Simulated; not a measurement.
# SnO: stress in a strained cell

Aim: deform SnO (equal xy, yz and zx engineering shear strains of +1 %) and compute stress, forces and field gradients with LAPW, PAW and all-electron datasets made for the crystal.

Computed with an electronic-structure code (DFT LDA, scalar-relativistic, unless a step's input says otherwise).

### 1 The system as given

Symmetry: P4/nmm, No. 129, tetragonal system. Conventional cell: a = 3.802 Å, b = 3.802 Å, c = 4.836 Å, α = 90.00°, β = 90.00°, γ = 90.00°. Sn (site symmetry 4mm) has 4 O at 2.22 Å as nearest neighbours. Around O (site symmetry -4m2) lie 4 Sn at 2.22 Å.

Structure file:

```xyz
4
Lattice="3.8020 0.0000 0.0000 0.0000 3.8020 0.0000 0.0000 0.0000 4.8360" Properties=species:S:1:pos:R:3 pbc="T T T"
Sn    0.0000    1.9010    1.1534
Sn    1.9010    0.0000    3.6826
O     0.0000    0.0000    0.0000
O     1.9010    1.9010    0.0000
```

Atoms are numbered in the order of the input: Sn1, Sn2, O3, O4.

### 2 The deformed structure

Space group P4/nmm before, C2/m after.

### 3 LAPW, all electrons

The input, input.yaml:

```yaml
crystal:
  lattice:
    - [3.802, 0.01901, 0.01901]
    - [0.01901, 3.802, 0.01901]
    - [0.02418, 0.02418, 4.836]
  atoms:
    - { symbol: Sn, position: [0.0, 0.5, 0.2385] }
    - { symbol: Sn, position: [0.5, 0.0, 0.7615] }
    - { symbol: O, position: [0.0, 0.0, 0.0] }
    - { symbol: O, position: [0.5, 0.5, 0.0] }
kpoints:
  mp_grid: { grid: [6, 6, 5] }
  band_path:
    path:
      - [0.0, 0.0, 0.0]
      - [0.4950862661, -0.4950862661, 0.0]
      - [-0.4950862661, -0.5049137339, 0.0]
      - [-0.5, -0.5, 0.0]
      - [0.0, 0.0, 0.0]
      - [-0.5, -0.5, -0.5]
      - [-0.4912231526, -0.5087768474, -0.5]
      - [0.4912231526, -0.4912231526, -0.5]
      - [0.0, 0.0, -0.5]
    npoints: 5
scf:
  occupations: { method: fermi_dirac, width: 0.02 }
hamiltonian:
  xc: lda
  pseudopotentials: { kind: all_electron, lapw: { basis_error: 0.0005 } }
output:
  forces: true
  stress: true
  eigenvalues: true
```

The run is started by

```console
> dft run input.yaml --threads 1 --pin off --max-ram 4096MiB --backend cpu --events-out ev --progress --plain --runs-dir out
```

Output, shortened:

```text
LAPW: plane waves up to 9.934 Å⁻¹, error target 5.0e-4 eV per atom; small_component_spin mean_spin; O in spheres of 0.983 Å, 8 of its electrons in bands, Dirac shells []; Sn in spheres of 1.230 Å, 32 of its electrons in bands, Dirac shells []
[...]
Pseudopotentials: kind: all_electron
Pseudopotential: Sn, LAPW, valence charge 32, Koelling and Harmon's equation, gaussian nucleus
Pseudopotential: O, LAPW, valence charge 8, Koelling and Harmon's equation, gaussian nucleus
Functional definition: SPW92
[...]
Crystal: 4 atoms, lattice volume = 69.900 Å³
Basis set: ecut = 375.9681454905419 eV, 1171 PW (Γ), exchange–correlation at level 2
Bands: 48, of which v1, the nominal top of the filled ones, is band 40 counted from 1 (39 counted from 0)
Symmetry: 4 space group operations
Space group: C2/m (ITA 12), of the structure as read, at distance tolerance 4.1e-5 Å
k-points: 55 of 180
[...]
SCF iter   1: F=—  HF=-339966.188061 eV  |F-HF|=—  |Δ(HF+E_count)|=         —  Δρ=8.66e-2  dr2=7.33e0  ethr=9.16e-3  ⟨swp⟩=2.0  Hψ=15481  notcnv=0
[...]
the basis was enlarged: its passes take 592.5 KiB over the memory plan, 1 of 1 planned eigensolver slots
[...]
SCF iter  10: F=-339962.570047 eV  HF=-339962.570047 eV  |F-HF|=1.76e-8  |Δ(HF+E_count)|=   5.04e-8  Δρ=3.56e-6  dr2=1.48e-8  ethr=5.93e-10  ⟨swp⟩=2.1  Hψ=7486  notcnv=0
[...]
NSCF: frozen V_eff on 41 k-points
SCF converged after 10 iterations
Free energy (F): -339962.570047 eV
[...]
E sigma→0 (E₀):  -339962.569954 eV
Entropy (-TS):   -0.000186 eV (-0.046 meV/atom)
Fermi energy:    11.933223 eV
[...]
--- Forces (eV/Å), atoms counted from 1 ---
  atom   1  Sn    -0.05294437    -0.05294437    -0.25548635
  atom   2  Sn     0.05294437     0.05294437     0.25548635
  atom   3  O     -0.02967020     0.02967020    -0.00000000
  atom   4  O      0.02967020    -0.02967020     0.00000000
[...]
--- Stress (GPa, compression-positive) ---
       -2.872165      -0.832525      -0.502076
       -0.832525      -2.872165      -0.502076
       -0.502076      -0.502076      -2.723940
  P = ⅓ Tr σ = -2.8228 GPa (-28.228 kbar)
--- Band table (eV; the first three rows and the last of 55) ---
[...]
```

Wall time 88 s (1 thread of Arm Neoverse V2, shared host); peak memory 0.72 GiB.


### 4 PAW with frozen cores

The input, input.yaml:

```yaml
crystal:
  lattice:
    - [3.802, 0.01901, 0.01901]
    - [0.01901, 3.802, 0.01901]
    - [0.02418, 0.02418, 4.836]
  atoms:
    - { symbol: Sn, position: [0.0, 0.5, 0.2385] }
    - { symbol: Sn, position: [0.5, 0.0, 0.7615] }
    - { symbol: O, position: [0.0, 0.0, 0.0] }
    - { symbol: O, position: [0.5, 0.5, 0.0] }
kpoints:
  mp_grid: { grid: [6, 6, 5] }
scf:
  occupations: { method: fermi_dirac, width: 0.02 }
hamiltonian:
  xc: lda
  pseudopotentials: { kind: paw }
output:
  forces: true
  stress: true
  eigenvalues: true
  efg: { contact_densities: true }
```

The run is started by

```console
> dft run input.yaml --threads 1 --pin off --max-ram 4096MiB --backend cpu --events-out ev --progress --plain --runs-dir out
```

Output, shortened:

```text
Sn: output.efg is read without spin–orbit coupling, which moves field gradients at and beside such atoms by some per cent and up to a factor of two; PAW files take it under magnetization.noncollinear and magnetization.spin_orbit
[...]
Pseudopotentials: kind: paw
Pseudopotential: Sn, paw, valence charge 14, recommended cutoff 420 eV (normal)
Pseudopotential: O, paw, valence charge 6, recommended cutoff 420 eV (normal)
[... 1 set-up line as earlier in the session ...]
[...]
Crystal: 4 atoms, lattice volume = 69.900 Å³
Basis set: ecut = 420 eV, 1359 PW (Γ)
Bands: 24, of which v1, the nominal top of the filled ones, is band 20 counted from 1 (19 counted from 0)
[... 2 set-up lines as earlier in the session ...]
k-points: 55 of 180
[...]
--- Stress (GPa, compression-positive) ---
       -2.861227      -0.833909      -0.500003
       -0.833909      -2.861227      -0.500003
       -0.500002      -0.500002      -2.724934
  P = ⅓ Tr σ = -2.8158 GPa (-28.158 kbar)
--- PAW observables at the nuclei: V_zz in 10²¹ V/m², potentials from the cell's mean, atoms counted from 1 ---
  atom   1  Sn V_zz =   -17.101595   η = 0.0142   by run symmetry: allowed
            electrostatic potential = -8172.797242 V   contact ρ = 1231499.238343 e/Å³
  atom   2  Sn V_zz =   -17.101595   η = 0.0142   by run symmetry: allowed
            electrostatic potential = -8172.797242 V   contact ρ = 1231499.238343 e/Å³
  atom   3  O  V_zz =    -0.413258   η = 0.1686   by run symmetry: allowed
            electrostatic potential = -625.206023 V   contact ρ = 2126.957503 e/Å³
  atom   4  O  V_zz =    -0.413258   η = 0.1686   by run symmetry: allowed
            electrostatic potential = -625.206023 V   contact ρ = 2126.957503 e/Å³
--- Band table (eV; the first three rows and the last of 55) ---
[... band rows left out ...]
[...]
```

Run time: 5.1 s. Hardware: 1 thread of Arm Neoverse V2, shared host; peak memory 0.39 GiB.

In short: pressure -2.82 GPa; gap on the k mesh 0.09 eV; largest force 0.266 eV/Å; Vzz Sn1 -17.10 (η = 0.01), O3 -0.41 (η = 0.17) (10²¹ V/m²).

### 5 Datasets made for this crystal

Changes to input.yaml since step 4:

```diff
@@ -16,3 +16,3 @@
   xc: lda
-  pseudopotentials: { kind: paw }
+  pseudopotentials: { kind: all_electron, datasets: crystal }
 output:
```

The run is started by

```console
> dft run input.yaml --threads 1 --pin off --max-ram 4096MiB --backend cpu --events-out ev --progress --plain --runs-dir out
```

Output, shortened:

```text
[...]
Sn: output.efg is read without spin–orbit coupling, which moves field gradients at and beside such atoms by some per cent and up to a factor of two; PAW files take it under magnetization.noncollinear and magnetization.spin_orbit
[...]
[... 1 set-up line as earlier in the session ...]
Pseudopotential: Sn, paw, valence charge 22, recommended cutoff 360 eV (normal), Koelling and Harmon's equation, gaussian nucleus
Pseudopotential: O, paw, valence charge 6, recommended cutoff 360 eV (normal), Koelling and Harmon's equation, gaussian nucleus
[... 1 set-up line as earlier in the session ...]
[...]
Crystal: 4 atoms, lattice volume = 69.900 Å³
Basis set: ecut = 360 eV, 1067 PW (Γ)
Bands: 24, of which v1, the nominal top of the filled ones, is band 20 counted from 1 (19 counted from 0)
[... 2 set-up lines as earlier in the session ...]
k-points: 55 of 180
[...]
       -0.832525      -2.873542      -0.502057
       -0.502057      -0.502057      -2.724974
  P = ⅓ Tr σ = -2.8240 GPa (-28.240 kbar)
  It holds what live shells' own plane waves past their cutoff add
--- PAW observables at the nuclei: V_zz in 10²¹ V/m², potentials from the cell's mean, atoms counted from 1 ---
  atom   1  Sn V_zz =   -16.995540   η = 0.0150   by run symmetry: allowed
            electrostatic potential = -8168.710574 V   contact ρ = 1231381.776754 e/Å³
  atom   2  Sn V_zz =   -16.995540   η = 0.0150   by run symmetry: allowed
            electrostatic potential = -8168.710574 V   contact ρ = 1231381.776754 e/Å³
  atom   3  O  V_zz =    -0.416344   η = 0.1627   by run symmetry: allowed
            electrostatic potential = -623.174684 V   contact ρ = 2127.471068 e/Å³
  atom   4  O  V_zz =    -0.416344   η = 0.1627   by run symmetry: allowed
            electrostatic potential = -623.174684 V   contact ρ = 2127.471068 e/Å³
--- Band table (eV; the first three rows and the last of 55) ---
[... band rows left out ...]
[...]
```

Wall time 19 s (1 thread of Arm Neoverse V2, shared host); peak memory 0.72 GiB.

Result: pressure -2.82 GPa; gap on the k mesh 0.09 eV; largest force 0.266 eV/Å; Vzz Sn1 -17.00 (η = 0.02), O3 -0.42 (η = 0.16) (10²¹ V/m²).

### 6 Side by side

Stress (GPa, compression positive):

| method | xx | yy | zz | yz | xz | xy |
| --- | --- | --- | --- | --- | --- | --- |
| LAPW | -2.87 | -2.87 | -2.72 | -0.50 | -0.50 | -0.83 |
| PAW | -2.86 | -2.86 | -2.72 | -0.50 | -0.50 | -0.83 |
| crystal datasets | -2.87 | -2.87 | -2.72 | -0.50 | -0.50 | -0.83 |

Forces (eV/Å):

| atom | LAPW x | LAPW y | LAPW z | PAW x | PAW y | PAW z | crystal datasets x | crystal datasets y | crystal datasets z |
| --- | --- | --- | --- | --- | --- | --- | --- | --- | --- |
| Sn1 | -0.053 | -0.053 | -0.255 | -0.053 | -0.053 | -0.255 | -0.053 | -0.053 | -0.255 |
| Sn2 | 0.053 | 0.053 | 0.255 | 0.053 | 0.053 | 0.255 | 0.053 | 0.053 | 0.255 |
| O3 | -0.030 | 0.030 | 0.000 | -0.029 | 0.029 | 0.000 | -0.030 | 0.030 | 0.000 |
| O4 | 0.030 | -0.030 | 0.000 | 0.029 | -0.029 | 0.000 | 0.030 | -0.030 | 0.000 |

| method | pressure (GPa) | gap on the k mesh (eV) | largest force (eV/Å) | Vzz Sn1 (10²¹ V/m²) | Vzz O3 (10²¹ V/m²) | SCF cycles, all passes |
| --- | --- | --- | --- | --- | --- | --- |
| LAPW | -2.82 | 0.09 | 0.266 | – | – | 10 |
| PAW | -2.82 | 0.09 | 0.266 | -17.10 | -0.41 | 7 |
| crystal datasets | -2.82 | 0.09 | 0.266 | -17.00 | -0.42 | 10 |

### 7 Outcome

| quantity | value |
| --- | --- |
| pressure | LAPW -2.82, PAW -2.82, crystal datasets -2.82 GPa |
| largest shear or deviatoric stress (LAPW) | 0.83 GPa |

The largest part of the stress beyond the pressure is 0.83 GPa in size, in the xy component; the atoms are carried along and not relaxed. No run of the undeformed cell stands beside it, so the pressure holds what the given cell had before the change. PAW: stress within 0.01 GPa of LAPW, forces within 1 meV/Å. Crystal datasets: stress within 0.01 GPa of LAPW, forces within 1 meV/Å.
